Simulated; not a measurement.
# AlGa3N4: a line through a two-coordinate scan, part 2 of 2

One line of a two-coordinate grid on AlGa3N4 (P-43m, No. 215; 8 atoms in the cell): normal strain along x is varied, at amplitude of mode 4 (186 cm⁻¹) = 0.000 Å.

DFT PBE, scalar-relativistic, plane waves, PAW. The steps go on from the part before.

### Step 6. Changing settings: ecutrho_ratio 9, dr2_threshold 1.0e-06, ecutwfc left out

Input file input.yaml:

```yaml
crystal:
  lattice:
    - [4.4063243052, 0.0, 0.0]
    - [0.0, 4.5114408776, 0.0]
    - [0.0, 0.0, 4.5114408776]
  atoms:
    - { symbol: Al, position: [0.0, 0.0, 0.0] }
    - { symbol: Ga, position: [0.5, 0.5, 0.0] }
    - { symbol: Ga, position: [0.5, 0.0, 0.5] }
    - { symbol: Ga, position: [0.0, 0.5, 0.5] }
    - { symbol: "N", position: [0.755779768, 0.755779768, 0.244220232] }
    - { symbol: "N", position: [0.755779768, 0.244220232, 0.755779768] }
    - { symbol: "N", position: [0.244220232, 0.755779768, 0.755779768] }
    - { symbol: "N", position: [0.244220232, 0.244220232, 0.244220232] }
basis:
  ecutrho_ratio: 9
kpoints:
  mp_grid: { grid: [6, 6, 6] }
hamiltonian:
  xc: pbe
  pseudopotentials: { kind: paw, paw: { folder: soft_1 } }
scf:
  occupations: { method: gaussian, width: 0.05 }
  convergence: { dr2_threshold: 1.0e-06 }
output:
  forces: true
  eigenvalues: true
  stress: true
```

Launch:

```
$ dft run input.yaml --threads 2 --pin off --max-ram 4096MiB --backend cpu --events-out ev --progress --plain --runs-dir out
```

The program printed, cut to the lines that bear on the results:

```text
Warning: scf.convergence.dr2_threshold = 1e-6 eV is looser than this run's default, which is 1e-7 eV or tighter. The error in the forces grows as the threshold's square root, so leave the key out unless less accurate forces are enough
Warning: output.stress: scf.convergence.dr2_threshold = 1e-6 eV is looser than the 8e-10 eV advised for a printed stress (1e-10 eV for each atom of the cell: 8). What an SCF threshold leaves in a stress goes as its square root, and in the free energy as the threshold itself, and one [...]
Warning: RAYON_NUM_THREADS=2 ignored (pool sized by the plan → 2); use --threads N
[...]
Pseudopotentials: kind: paw
Pseudopotential: Al, paw, valence charge 3, recommended cutoff 420 eV (normal), <dir>
Pseudopotential: Ga, paw, valence charge 13, recommended cutoff 420 eV (normal), <dir>
Pseudopotential: N, paw, valence charge 5, recommended cutoff 420 eV (normal), <dir>
Functional definition: PBE
[...]
Crystal: 8 atoms, lattice volume = 89.682 Å³
Basis set: ecut = 420 eV, 1775 PW (Γ), exchange–correlation on 90×96×96 points (8 copies of the dense FFT grid, shifted against one another)
[...]
Space group: P-42m (ITA 111), of the structure as read, at distance tolerance 4.5e-5 Å
k-points: 40 of 216 (time reversal used)
[...]
SCF iter   1: F=—  HF=-13431.232230 eV  |F-HF|=—  |Δ(HF+E_count)|=         —  Δρ=1.19e-1  dr2=1.18e1  ethr=3.10e-3  ⟨swp⟩=6.5  Hψ=5826  notcnv=0
[...]
SCF iter   8: F=-13427.899220 eV  HF=-13427.899220 eV  |F-HF|=9.11e-8  |Δ(HF+E_count)|=   1.38e-5  Δρ=3.10e-5  dr2=5.42e-7  ethr=1.61e-9  ⟨swp⟩=8.2  Hψ=7971  notcnv=0
[...]
SCF converged after 8 iterations
Free energy (F): -13427.899220 eV
[...]
E sigma→0 (E₀):  -13427.899220 eV
Fermi energy:    10.124386 eV
[...]
--- Forces (eV/Å), atoms counted from 1 ---
  atom   1  Al     0.00000000     0.00000000     0.00000000
  atom   2  Ga     0.00000000     0.00000000    -0.00000000
  atom   3  Ga     0.00000000     0.00000000    -0.00000000
  atom   4  Ga    -0.00000000     0.00000000    -0.00000000
  atom   5  N      0.01958881    -0.01102915     0.01102915
  atom   6  N      0.01958881     0.01102915    -0.01102915
  atom   7  N     -0.01958881    -0.01102915    -0.01102915
  atom   8  N     -0.01958881     0.01102915     0.01102915
[...]
--- Stress (GPa, compression-positive) ---
        6.190443       0.000000       0.000000
        0.000000       3.453961      -0.000000
       -0.000000       0.000000       3.453961
  P = ⅓ Tr σ = 4.3661 GPa (43.661 kbar)
--- Band table (eV; the first three rows and the last of 40) ---
[...]
```

Run time: 15 s. Hardware: 2 threads of Arm Neoverse N1, shared host; peak memory 0.44 GiB.

| run | ending | energy change | pressure (GPa) | gap (eV) | force (eV/Å) | cycles | time |
| --- | --- | --- | --- | --- | --- | --- | --- |
| step 5 | converged | 0 | 4.4 | 2.24 | 0.03 | 9 | 20 s |
| variant | converged | +1.8 meV/atom | 4.4 | 2.24 | 0.03 | 8 | 15 s |

Changing the numerical grids, convergence setting and cutoff moves the energy by +1.8 meV/atom.

### Step 7. Grid point (0.000 Å, 2.33 %)

Input file input.yaml:

```yaml
crystal:
  lattice:
    - [4.61655745, 0.0, 0.0]
    - [0.0, 4.5114408776, 0.0]
    - [0.0, 0.0, 4.5114408776]
  atoms:
    - { symbol: Al, position: [0.0, 0.0, 0.0] }
    - { symbol: Ga, position: [0.5, 0.5, 0.0] }
    - { symbol: Ga, position: [0.5, 0.0, 0.5] }
    - { symbol: Ga, position: [0.0, 0.5, 0.5] }
    - { symbol: "N", position: [0.755779768, 0.755779768, 0.244220232] }
    - { symbol: "N", position: [0.755779768, 0.244220232, 0.755779768] }
    - { symbol: "N", position: [0.244220232, 0.755779768, 0.755779768] }
    - { symbol: "N", position: [0.244220232, 0.244220232, 0.244220232] }
basis:
  ecutwfc: 520.0
kpoints:
  mp_grid: { grid: [6, 6, 6] }
hamiltonian:
  xc: pbe
  pseudopotentials: { kind: paw, paw: { folder: soft_1 } }
scf:
  occupations: { method: gaussian, width: 0.05 }
output:
  forces: true
  stress: true
  eigenvalues: true
```

Launch:

```
$ dft run input.yaml --threads 2 --pin off --max-ram 4096MiB --backend cpu --events-out ev --progress --plain --runs-dir out
```

The program printed, cut to the lines that bear on the results:

```text
[...]
SCF converged after 10 iterations
Free energy (F): -13427.914806 eV
[...]
E sigma→0 (E₀):  -13427.914806 eV
Fermi energy:    9.316127 eV
[...]
--- Forces (eV/Å), atoms counted from 1 ---
  atom   1  Al     0.00000000     0.00000000     0.00000000
  atom   2  Ga     0.00000000    -0.00000000    -0.00000000
  atom   3  Ga     0.00000000     0.00000000     0.00000000
  atom   4  Ga     0.00000000     0.00000000    -0.00000000
  atom   5  N     -0.01551500     0.00970891    -0.00970891
  atom   6  N     -0.01551500    -0.00970891     0.00970891
  atom   7  N      0.01551500     0.00970891     0.00970891
  atom   8  N      0.01551500    -0.00970891    -0.00970891
[...]
--- Stress (GPa, compression-positive) ---
       -5.969039       0.000000       0.000000
        0.000000      -2.891623      -0.000000
        0.000000      -0.000000      -2.891623
  P = ⅓ Tr σ = -3.9174 GPa (-39.174 kbar)
--- Band table (eV; the first three rows and the last of 40) ---
[...]
```

Wall time 23 s (2 threads of Arm Neoverse N1, shared host); peak memory 0.42 GiB.

On the map this point reads 0.040 eV.

### Step 8. The run at (0.000 Å, 4.67 %)

Edit input.yaml of step 7 so:

```diff
@@ -2,3 +2,3 @@
   lattice:
-    - [4.61655745, 0.0, 0.0]
+    - [4.7221251666, 0.0, 0.0]
     - [0.0, 4.5114408776, 0.0]
```

Launch:

```
$ dft run input.yaml --threads 2 --pin off --max-ram 4096MiB --backend cpu --events-out ev --progress --plain --runs-dir out
```

The program printed, cut to the lines that bear on the results:

```text
Warning: RAYON_NUM_THREADS=2 ignored (pool sized by the plan → 2); use --threads N
[...]
Pseudopotentials: kind: paw
Pseudopotential: Al, paw, valence charge 3, recommended cutoff 420 eV (normal), <dir>
Pseudopotential: Ga, paw, valence charge 13, recommended cutoff 420 eV (normal), <dir>
Pseudopotential: N, paw, valence charge 5, recommended cutoff 420 eV (normal), <dir>
Functional definition: PBE
[...]
Crystal: 8 atoms, lattice volume = 96.110 Å³
Basis set: ecut = 520 eV, 2597 PW (Γ), exchange–correlation on 72×72×72 points (8 copies of the dense FFT grid, shifted against one another)
Bands: 39, of which v1, the nominal top of the filled ones, is band 31 counted from 1 (30 counted from 0)
Symmetry: 8 space group operations
Space group: P-42m (ITA 111), of the structure as read, at distance tolerance 4.6e-5 Å
k-points: 40 of 216 (time reversal used)
[...]
SCF iter   9: F=-13427.795814 eV  HF=-13427.795814 eV  |F-HF|=2.71e-8  |Δ(HF+E_count)|=   2.82e-7  Δρ=4.52e-6  dr2=1.11e-8  ethr=1.61e-10  ⟨swp⟩=9.1  Hψ=6890  notcnv=0
[...]
SCF converged after 9 iterations
Free energy (F): -13427.795814 eV
[...]
E sigma→0 (E₀):  -13427.795814 eV
Fermi energy:    8.959152 eV
[...]
--- Forces (eV/Å), atoms counted from 1 ---
  atom   1  Al     0.00000000     0.00000000    -0.00000000
  atom   2  Ga     0.00000000    -0.00000000     0.00000000
  atom   3  Ga     0.00000000    -0.00000000     0.00000000
  atom   4  Ga     0.00000000    -0.00000000    -0.00000000
  atom   5  N     -0.02627681     0.01918512    -0.01918512
  atom   6  N     -0.02627681    -0.01918512     0.01918512
  atom   7  N      0.02627681     0.01918512     0.01918512
  atom   8  N      0.02627681    -0.01918512    -0.01918512
[...]
--- Stress (GPa, compression-positive) ---
      -11.737688      -0.000000       0.000000
       -0.000000      -5.296987      -0.000000
        0.000000      -0.000000      -5.296987
  P = ⅓ Tr σ = -7.4439 GPa (-74.439 kbar)
--- Band table (eV; the first three rows and the last of 40) ---
[...]
```

It took 21 s on 2 threads of Arm Neoverse N1, shared host; peak memory 0.43 GiB.

On the map this point reads 0.16 eV.

### Step 9. Point (0.000 Å, 7.00 %)

Edit input.yaml of step 8 so:

```diff
@@ -2,3 +2,3 @@
   lattice:
-    - [4.7221251666, 0.0, 0.0]
+    - [4.827241739, 0.0, 0.0]
     - [0.0, 4.5114408776, 0.0]
```

Launch:

```
$ dft run input.yaml --threads 2 --pin off --max-ram 4096MiB --backend cpu --events-out ev --progress --plain --runs-dir out
```

The program printed, cut to the lines that bear on the results:

```text
[...]
SCF converged after 9 iterations
Free energy (F): -13427.602068 eV
[...]
E sigma→0 (E₀):  -13427.602068 eV
Fermi energy:    8.617663 eV
[...]
--- Forces (eV/Å), atoms counted from 1 ---
  atom   1  Al     0.00000000     0.00000000    -0.00000000
  atom   2  Ga     0.00000000    -0.00000000     0.00000000
  atom   3  Ga     0.00000000    -0.00000000     0.00000000
  atom   4  Ga     0.00000000    -0.00000000     0.00000000
  atom   5  N     -0.03280649     0.02800364    -0.02800364
  atom   6  N     -0.03280649    -0.02800364     0.02800364
  atom   7  N      0.03280649     0.02800364     0.02800364
  atom   8  N      0.03280649    -0.02800364    -0.02800364
[...]
--- Stress (GPa, compression-positive) ---
      -17.238254      -0.000000       0.000000
       -0.000000      -7.244515      -0.000000
        0.000000       0.000000      -7.244515
  P = ⅓ Tr σ = -10.5758 GPa (-105.758 kbar)
--- Band table (eV; the first three rows and the last of 40) ---
[...]
```

Run time: 21 s. Hardware: 2 threads of Arm Neoverse N1, shared host; peak memory 0.43 GiB.

On the map this point reads 0.35 eV.

### Step 10. What came out

The summary covers parts 1 to 2.

| normal strain along x (%) | step | energy (eV) | slope (eV per %) | pressure (GPa) | band gap on the k-mesh (eV) | largest force on an atom (eV/Å) |
| --- | --- | --- | --- | --- | --- | --- |
| −7.00 | 3 | 0.38 | −0.11 | 14.6 | 2.45 | 0.089 |
| −4.67 | 4 | 0.17 | −0.07 | 9.2 | 2.35 | 0.055 |
| −2.33 | 5 | 0.041 | −0.04 | 4.4 | 2.24 | 0.025 |
| 0.00 | – | 0.00 | 0.00 | 0.0 | 2.15 | 0.001 |
| 2.33 | 7 | 0.040 | 0.03 | −3.9 | 1.95 | 0.021 |
| 4.67 | 8 | 0.16 | 0.07 | −7.4 | 1.76 | 0.038 |
| 7.00 | 9 | 0.35 | 0.10 | −10.6 | 1.55 | 0.051 |

Energies count from the relaxed high-symmetry cell. Rows without a step come from runs not printed here or follow by symmetry. Slopes come from the forces (and the stress, where the cell changes), not from differences of energies.

| run | outcome |
| --- | --- |
| step 6, run with ecutrho_ratio 9, dr2_threshold 1.0e-06, ecutwfc left out (against step 5) | +1.8 meV/atom |

The lowest point computed on the line is at 0.00 %, 0.00 eV from the zero. Energies and slopes round the minimum, fitted together, put the minimum at 0.000 %, with a curvature of about 0.015 eV per %². The highest point computed, at −7.00 %, lies 0.38 eV above the lowest. This is one cut through a surface in two coordinates; it holds the lowest point sampled, which need not be a minimum.

The gaps are Kohn-Sham values of a semilocal functional, not quasiparticle or optical gaps. Such gaps usually fall short of the measured ones.
